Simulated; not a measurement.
# Lr⁺ in [Rn] 5f14 7s2: an all-electron calculation

Aim: the levels, the sizes of the orbitals and the parts of the energy of the lawrencium ion Lr+.

Program: a radial shooting solver on a logarithmic mesh, Libxc functionals. Level of theory: scalar-relativistic Kohn-Sham, exchange-only B88, spin-unpolarised, spherical densities, finite nucleus. These are calculated values, not measurements, unless marked.

## 1. What is computed

- element: lawrencium (Z = 103)
- charge: +1
- electrons: 102
- configuration: [Rn] 5f14 7s2
- nuclear rms radius: 5.9465 fm

Outer shells as boxes (Hund's rule):

Lr⁺
```
[Rn] core
5f [↑↓][↑↓][↑↓][↑↓][↑↓][↑↓][↑↓]
7s [↑↓]
```

In the logs a row gives level, spin channel, occupation and eigenvalue; Etot, Ekin, Encl (electron-nucleus), Eh (Hartree) and Exc are energies, all in hartree; err is the last residual, it the number of iterations.

## 2. The calculation

Settings of this run:

```text
Z 103
configuration [Rn] 5f14 7s2 6d0 7p0
relativity scalar-relativistic
functional b88,
spin unpolarised
nucleus finite rms 5.9465 fm
c 137.035999084
```

Run with:

```
$ python run_ks.py task.json out
```

The same process makes all the runs of this session.

Standard output:

```text
1s      1   2.0000       -5650.80301276
2s      1   2.0000       -1105.90184888
2p      1   6.0000        -876.08385616
3s      1   2.0000        -289.08371394
3p      1   6.0000        -226.85966939
3d      1  10.0000        -182.08498216
4s      1   2.0000         -78.44625133
4p      1   6.0000         -58.22428197
4d      1  10.0000         -41.15999089
4f      1  14.0000         -24.23867070
5s      1   2.0000         -18.53373487
5p      1   6.0000         -11.98462913
5d      1  10.0000          -6.05508807
5f      1  14.0000          -0.67953723
6s      1   2.0000          -2.84586297
6p      1   6.0000          -1.34596177
7s      1   2.0000          -0.39450084
6d      1   0.0000          -0.26511459
7p      1   0.0000          -0.20014179
Etot -37487.576377575504
Ekin 46606.767104922044
Encl -97202.08614611368
Eh 13685.169269197784
Exc -577.4266055816536
err 9.716213682427098e-09
it 15
```

Residual by iteration: 2.1e+01, 1.0e+01, 1.9e+00, 3.6e-01, 2.7e-01, 8.7e-03, 6.2e-03, 2.6e-04, 1.9e-04, 4.7e-05, 1.3e-05, 3.0e-07, 2.7e-08, 9.7e-09, 9.7e-09.

## 3. Shells

Sizes of the orbitals, from the radial functions (bohr):

| level | occupation | energy (eV) | <r> | outermost maximum (interpolated) | 90 % within | nodes |
| --- | --- | --- | --- | --- | --- | --- |
| 1s | 2 | -153766 | 0.01143 | 0.00649 | 0.0215 | 0 |
| 2s | 2 | -30093 | 0.04790 | 0.0402 | 0.0753 | 1 |
| 2p | 6 | -23839 | 0.04633 | 0.0357 | 0.0761 | 0 |
| 3s | 2 | -7866.4 | 0.1241 | 0.115 | 0.183 | 2 |
| 3p | 6 | -6173.2 | 0.1312 | 0.121 | 0.196 | 1 |
| 3d | 10 | -4954.8 | 0.1201 | 0.0992 | 0.186 | 0 |
| 4s | 2 | -2134.6 | 0.2658 | 0.254 | 0.380 | 3 |
| 4p | 6 | -1584.4 | 0.2917 | 0.278 | 0.420 | 2 |
| 4d | 10 | -1120.0 | 0.3012 | 0.280 | 0.444 | 1 |
| 4f | 14 | -659.57 | 0.2897 | 0.238 | 0.443 | 0 |
| 5s | 2 | -504.33 | 0.5352 | 0.514 | 0.753 | 4 |
| 5p | 6 | -326.12 | 0.6103 | 0.579 | 0.866 | 3 |
| 5d | 10 | -164.77 | 0.7019 | 0.643 | 1.02 | 2 |
| 6s | 2 | -77.440 | 1.173 | 1.07 | 1.67 | 5 |
| 6p | 6 | -36.625 | 1.506 | 1.32 | 2.19 | 4 |
| 5f | 14 | -18.491 | 0.9915 | 0.763 | 1.58 | 1 |
| 7s | 2 | -10.735 | 3.218 | 2.79 | 4.68 | 6 |
| 6d | 0 | -7.214 | 2.724 | 2.02 | 4.31 | 3 |
| 7p | 0 | -5.446 | 4.641 | 3.98 | 6.81 | 5 |

The radial density on a logarithmic grid:

| r (bohr) | 4πr²ρ (e/bohr) |
| --- | --- |
| 0.000488 | 17.42 |
| 0.000802 | 31.88 |
| 0.00131 | 54.99 |
| 0.00215 | 88.90 |
| 0.00350 | 127.3 |
| 0.00574 | 153.7 |
| 0.00935 | 147.5 |
| 0.0154 | 134.3 |
| 0.0250 | 179.6 |
| 0.0411 | 204.1 |
| 0.0669 | 167.3 |
| 0.110 | 203.3 |
| 0.179 | 134.8 |
| 0.294 | 135.2 |
| 0.479 | 57.06 |
| 0.786 | 42.33 |
| 1.28 | 16.24 |
| 2.10 | 3.419 |
| 3.43 | 0.7824 |
| 5.63 | 0.08024 |

Electron localisation function: r (bohr), ELF and a bar.

```
 0.000488  1.00 ##############################
 0.000802  1.00 ##############################
  0.00131  1.00 ##############################
  0.00215  1.00 ##############################
  0.00350  1.00 ##############################
  0.00574  0.97 #############################
  0.00935  0.75 #######################
   0.0154  0.34 ##########
   0.0250  0.61 ##################
   0.0411  0.70 #####################
   0.0669  0.36 ###########
    0.110  0.70 #####################
    0.179  0.34 ##########
    0.294  0.69 #####################
    0.479  0.37 ###########
    0.786  0.56 #################
     1.28  0.50 ###############
     2.10  0.25 #######
     3.43  0.48 ##############
     5.63  0.97 #############################
```

Radial Coulomb (F) and exchange (G) integrals, eV:

| integral | shells | value |
| --- | --- | --- |
| F0 | 7s, 7s | 7.627 |
| F0 | 7s, 5f | 9.709 |
| G3 | 7s, 5f | 0.471 |
| F0 | 7s, 6p | 9.348 |
| G1 | 7s, 6p | 1.027 |
| F0 | 7s, 6s | 9.585 |
| G0 | 7s, 6s | 0.354 |
| F0 | 7s, 6d | 8.170 |
| G2 | 7s, 6d | 3.472 |
| F0 | 5f, 5f | 25.073 |

X-ray form factor f at sin θ/λ (1/Å): 0.05: 100.75, 0.15: 93.17, 0.25: 83.60, 0.4: 70.03, 0.6: 56.46, 1: 40.46, 1.5: 29.18.

## 4. Summary of results

| quantity | value |
| --- | --- |
| total energy | -37487.5764 hartree |
| exchange-correlation share of it | 1.54 % |
| −T/E | 1.2433 |
| highest occupied level | 7s, -10.735 eV |
| most extended occupied level | 7s, <r> = 3.22 bohr |
| radius at density 0.001 e/bohr³ | 4.59 bohr |
| maxima of the radial density | 5 |
| ionisation energy, NIST | 14.54 (theory) eV |

**Reading.** 7 principal shells are occupied and 5 maxima appear in the radial density; where shells overlap, one shows as a shoulder or not at all. −T/E is 1.243: with relativity the kinetic term as defined here no longer equals −E. Minus the highest eigenvalue, 10.735 eV, is 74 % of the tabulated ionisation energy (14.54 eV); the potential of a semilocal functional falls off too fast, so its top eigenvalue is too shallow. 

Cost: the run behind this took 0.18 s of wall time on one thread (processor not recorded).
